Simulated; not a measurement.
# Li: response to strain

Li is deformed so: zz strain of +2 %. What stress and forces result, by LAPW, PAW and all-electron datasets made for the crystal?

Computed with an electronic-structure code (DFT LDA, scalar-relativistic, unless a step's input says otherwise).

## 1. The system as given

The structure is trigonal, space group R-3m (No. 166). The conventional cell has a = 3.101 Å, b = 3.101 Å, c = 22.765 Å, α = 90.00°, β = 90.00°, γ = 120.00°. Li (site symmetry -3m) has 12 Li at 3.10 Å as nearest neighbours. Li (site symmetry 3m) has 12 Li at 3.09 to 3.10 Å as nearest neighbours.

As a file:

```cif
data_structure
_symmetry_space_group_name_H-M 'R-3m:H'
_symmetry_Int_Tables_number 166
_cell_length_a 3.1010
_cell_length_b 3.1010
_cell_length_c 22.7649
_cell_angle_alpha 90.000
_cell_angle_beta 90.000
_cell_angle_gamma 120.000
_cell_volume 189.58
loop_
_atom_site_label
_atom_site_type_symbol
_atom_site_symmetry_multiplicity
_atom_site_Wyckoff_symbol
_atom_site_fract_x
_atom_site_fract_y
_atom_site_fract_z
_atom_site_occupancy
Li1 Li 3 a 0.00000 0.00000 0.00000 1
Li2 Li 6 c 0.33333 0.66667 0.88867 1
```

The file gives the conventional cell by its symmetry; the runs use the cell typed in the input.

Atoms are numbered in the order of the input: Li1, Li2, Li3.

## 2. After the deformation

Space group R-3m before, R-3m after.

## 3. LAPW, all electrons

input.yaml reads:

```yaml
crystal:
  lattice:
    - [1.5504989657, 0.8951809952, 7.740066]
    - [-1.5504989657, 0.8951809952, 7.740066]
    - [0.0, -1.7903619905, 7.740066]
  atoms:
    - { symbol: Li, position: [0.0, 0.0, 0.0] }
    - { symbol: Li, position: [0.222, 0.222, 0.222] }
    - { symbol: Li, position: [0.778, 0.778, 0.778] }
kpoints:
  mp_grid: { grid: [12, 12, 12] }
  band_path:
    path:
      - [0.0, 0.0, 0.0]
      - [0.5, 0.5, 0.5]
      - [0.8244158744, 0.1755841256, 0.5]
      - [0.5, -0.1755841256, 0.1755841256]
      - [0.5, 0.0, 0.0]
      - [0.0, 0.0, 0.0]
      - [0.3377920628, -0.3377920628, 0.0]
      - [0.6622079372, 0.0, 0.3377920628]
      - [0.5, 0.0, 0.5]
    npoints: 5
scf:
  occupations: { method: fermi_dirac, width: 0.08 }
hamiltonian:
  xc: lda
  pseudopotentials: { kind: all_electron, lapw: { basis_error: 0.001 } }
output:
  forces: true
  stress: true
  eigenvalues: true
```

The run is started by

```
$ dft run input.yaml --threads 1 --pin off --max-ram 4096MiB --backend cpu --events-out ev --progress --plain --runs-dir out
```

Standard output, cut to the lines that bear on the results:

```text
LAPW: plane waves up to 4.082 Å⁻¹, error target 1.0e-3 eV per atom; small_component_spin mean_spin; Li in spheres of 1.550 Å, 3 of its electrons in bands, Dirac shells []
[...]
Pseudopotentials: kind: all_electron
Pseudopotential: Li, LAPW, valence charge 3, Koelling and Harmon's equation, gaussian nucleus
Functional definition: SPW92
[...]
Crystal: 3 atoms, lattice volume = 64.458 Å³
Basis set: ecut = 63.480044012594426 eV, 65 PW (Γ), FFT grids on a1−a3, a2−a3, a3, exchange–correlation at level 2
Bands: 9, of which v1, the nominal top of the filled ones, is band 5 counted from 1 (4 counted from 0)
Symmetry: 12 space group operations
Space group: R-3m (ITA 166), of the structure as read, at distance tolerance 4.0e-5 Å
k-points: 189 of 1728
[...]
SCF iter   1: F=—  HF=-604.921310 eV  |F-HF|=—  |Δ(HF+E_count)|=         —  Δρ=1.57e-3  dr2=2.24e-3  ethr=2.52e-5  ⟨swp⟩=4.4  Hψ=15003  notcnv=0
[...]
SCF iter   6: F=-604.918215 eV  HF=-604.918215 eV  |F-HF|=1.57e-9  |Δ(HF+E_count)|=   9.98e-8  Δρ=1.75e-6  dr2=4.96e-9  ethr=2.82e-9  ⟨swp⟩=2.0  Hψ=5713  notcnv=0
[...]
NSCF: frozen V_eff on 41 k-points
SCF converged after 6 iterations
Free energy (F): -604.918215 eV
[...]
E sigma→0 (E₀):  -604.902459 eV
Entropy (-TS):   -0.031512 eV (-10.504 meV/atom)
Fermi energy:    0.603040 eV
[...]
--- Forces (eV/Å), atoms counted from 1 ---
  atom   1  Li    -0.00000000     0.00000000    -0.00000000
  atom   2  Li     0.00000000    -0.00000000     0.00767105
  atom   3  Li     0.00000000     0.00000000    -0.00767105
[...]
--- Stress (GPa, compression-positive) ---
       -1.308013      -0.000000      -0.000000
       -0.000000      -1.308013       0.000000
       -0.000000       0.000000      -1.895838
  P = ⅓ Tr σ = -1.5040 GPa (-15.040 kbar)
--- Band table (eV; the first three rows and the last of 189) ---
  k-point 0: bands = ["-45.1200", "-45.1084", "-45.1040", "-2.8097", "-0.9680", "-0.9666", "5.8143", "5.8409", "12.9306"]
[...]
```

Wall time 6.8 s (1 thread of Arm Neoverse V1, shared host); peak memory 0.24 GiB.

This run gives: pressure -1.50 GPa; no gap; largest force 0.008 eV/Å.

## 4. PAW on the default files

input.yaml reads:

```yaml
crystal:
  lattice:
    - [1.5504989657, 0.8951809952, 7.740066]
    - [-1.5504989657, 0.8951809952, 7.740066]
    - [0.0, -1.7903619905, 7.740066]
  atoms:
    - { symbol: Li, position: [0.0, 0.0, 0.0] }
    - { symbol: Li, position: [0.222, 0.222, 0.222] }
    - { symbol: Li, position: [0.778, 0.778, 0.778] }
kpoints:
  mp_grid: { grid: [12, 12, 12] }
scf:
  occupations: { method: fermi_dirac, width: 0.08 }
hamiltonian:
  xc: lda
  pseudopotentials: { kind: paw }
output:
  forces: true
  stress: true
  eigenvalues: true
  efg: { contact_densities: true }
```

The run is started by

```
$ dft run input.yaml --threads 1 --pin off --max-ram 4096MiB --backend cpu --events-out ev --progress --plain --runs-dir out
```

Standard output, cut to the lines that bear on the results:

```text
[...]
Pseudopotentials: kind: paw
Pseudopotential: Li, paw, valence charge 3, recommended cutoff 420 eV (normal)
[... 1 set-up line as earlier in the session ...]
[...]
Crystal: 3 atoms, lattice volume = 64.458 Å³
Basis set: ecut = 420 eV, 1255 PW (Γ), FFT grids on a1−a3, a2−a3, a3
Bands: 9, of which v1, the nominal top of the filled ones, is band 5 counted from 1 (4 counted from 0)
[... 2 set-up lines as earlier in the session ...]
k-points: 189 of 1728
[...]
SCF iter   1: F=—  HF=-604.915931 eV  |F-HF|=—  |Δ(HF+E_count)|=         —  Δρ=4.28e-3  dr2=3.22e-3  ethr=1.77e-3  ⟨swp⟩=4.0  Hψ=9587  notcnv=0
[...]
SCF iter   6: F=-604.902907 eV  HF=-604.902907 eV  |F-HF|=8.71e-11  |Δ(HF+E_count)|=   1.11e-8  Δρ=3.63e-7  dr2=1.65e-10  ethr=3.70e-10  ⟨swp⟩=2.0  Hψ=5216  notcnv=0
[...]
SCF converged after 6 iterations
[...]
  atom   3  Li     0.00000000     0.00000000    -0.00761512
[...]
--- Stress (GPa, compression-positive) ---
       -1.317797      -0.000000      -0.000000
       -0.000000      -1.317797       0.000000
       -0.000000       0.000000      -1.905730
  P = ⅓ Tr σ = -1.5138 GPa (-15.138 kbar)
--- PAW observables at the nuclei: V_zz in 10²¹ V/m², potentials from the cell's mean, atoms counted from 1 ---
  atom   1  Li V_zz =    -0.004504   η = 0.0000   by run symmetry: allowed
            electrostatic potential = -159.755793 V   contact ρ = 91.630989 e/Å³
  atom   2  Li V_zz =    -0.003201   η = 0.0000   by run symmetry: allowed
            electrostatic potential = -159.766427 V   contact ρ = 91.633017 e/Å³
  atom   3  Li V_zz =    -0.003201   η = 0.0000   by run symmetry: allowed
            electrostatic potential = -159.766427 V   contact ρ = 91.633017 e/Å³
--- Band table (eV; the first three rows and the last of 189) ---
  k-point 0: bands = ["-44.9829", "-44.9713", "-44.9669", "-2.7043", "-0.8628", "-0.8613", "5.9188", "5.9455", "13.0263"]
[...]
```

It took 5.5 s on 1 thread of Arm Neoverse V1, shared host; peak memory 0.37 GiB.

In short: pressure -1.51 GPa; no gap; largest force 0.008 eV/Å.

## 5. Datasets made for this crystal

Changes to input.yaml since step 4:

```diff
@@ -15,3 +15,3 @@
   xc: lda
-  pseudopotentials: { kind: paw }
+  pseudopotentials: { kind: all_electron, datasets: crystal }
 output:
```

The run is started by

```
$ dft run input.yaml --threads 1 --pin off --max-ram 4096MiB --backend cpu --events-out ev --progress --plain --runs-dir out
```

Standard output, cut to the lines that bear on the results:

```text
[...]
[... 1 set-up line as earlier in the session ...]
Pseudopotential: Li, paw, valence charge 1, recommended cutoff 100 eV (normal), Koelling and Harmon's equation, gaussian nucleus
[... 1 set-up line as earlier in the session ...]
[...]
Crystal: 3 atoms, lattice volume = 64.458 Å³
Basis set: ecut = 100 eV, 151 PW (Γ), FFT grids on a1−a3, a2−a3, a3
Bands: 6, of which v1, the nominal top of the filled ones, is band 2 counted from 1 (1 counted from 0)
[... 2 set-up lines as earlier in the session ...]
k-points: 189 of 1728
[...]
SCF iter   1: F=—  HF=-604.918486 eV  |F-HF|=—  |Δ(HF+E_count)|=         —  Δρ=2.15e-3  dr2=4.08e-3  ethr=1.32e-4  ⟨swp⟩=6.0  Hψ=9131  notcnv=0
[...]
SCF iter   6: F=-604.919281 eV  HF=-604.919281 eV  |F-HF|=3.51e-9  |Δ(HF+E_count)|=   2.81e-6  Δρ=2.56e-6  dr2=1.38e-8  ethr=1.83e-6  ⟨swp⟩=2.0  Hψ=1545  notcnv=0
[...]
  atom   2  Li     0.00000000    -0.00000000     0.00756634
  atom   3  Li     0.00000000     0.00000000    -0.00756634
[...]
--- Stress (GPa, compression-positive) ---
       -1.312056      -0.000000      -0.000000
       -0.000000      -1.312056       0.000000
       -0.000000       0.000000      -1.900141
  P = ⅓ Tr σ = -1.5081 GPa (-15.081 kbar)
--- PAW observables at the nuclei: V_zz in 10²¹ V/m², potentials from the cell's mean, atoms counted from 1 ---
  atom   1  Li V_zz =    -0.003556   η = 0.0000   by run symmetry: allowed
            electrostatic potential = -159.396813 V   contact ρ = 91.637932 e/Å³
  atom   2  Li V_zz =    -0.002603   η = 0.0000   by run symmetry: allowed
            electrostatic potential = -159.406843 V   contact ρ = 91.639517 e/Å³
  atom   3  Li V_zz =    -0.002603   η = 0.0000   by run symmetry: allowed
            electrostatic potential = -159.406843 V   contact ρ = 91.639517 e/Å³
--- Band table (eV; the first three rows and the last of 189) ---
  k-point 0: bands = ["-2.8097", "-0.9682", "-0.9667", "5.8137"]
[...]
```

Wall time 5 s (1 thread of Arm Neoverse V1, shared host); peak memory 0.29 GiB.

This run gives: pressure -1.51 GPa; largest force 0.008 eV/Å.

## 6. Side by side

Stress (GPa, compression positive):

```tsv
method	xx	yy	zz	yz	xz	xy
LAPW	-1.31	-1.31	-1.90	0.00	0.00	0.00
PAW	-1.32	-1.32	-1.91	0.00	0.00	0.00
crystal datasets	-1.31	-1.31	-1.90	0.00	0.00	0.00
```

Forces (eV/Å):

```tsv
atom	LAPW x	LAPW y	LAPW z	PAW x	PAW y	PAW z	crystal datasets x	crystal datasets y	crystal datasets z
Li1	0.000	0.000	0.000	0.000	0.000	0.000	0.000	0.000	0.000
Li2	0.000	0.000	0.008	0.000	0.000	0.008	0.000	0.000	0.008
Li3	0.000	0.000	-0.008	0.000	0.000	-0.008	0.000	0.000	-0.008
```

```
          method  pressure (GPa)  largest force (eV/Å)  Vzz Li1 (10²¹ V/m²)  SCF cycles, all passes
            LAPW           -1.50                 0.008                    –                       6
             PAW           -1.51                 0.008                 0.00                       6
crystal datasets           -1.51                 0.008                 0.00                       6
```

## 7. Summary of results

| quantity | value |
| --- | --- |
| pressure | LAPW -1.50, PAW -1.51, crystal datasets -1.51 GPa |
| largest shear or deviatoric stress (LAPW) | 0.39 GPa |

The largest part of the stress beyond the pressure is 0.39 GPa in size, in the zz component; the atoms are carried along and not relaxed. No run of the undeformed cell stands beside it, so the pressure holds what the given cell had before the change. PAW: stress within 0.01 GPa of LAPW. Crystal datasets: stress within 0.01 GPa of LAPW.
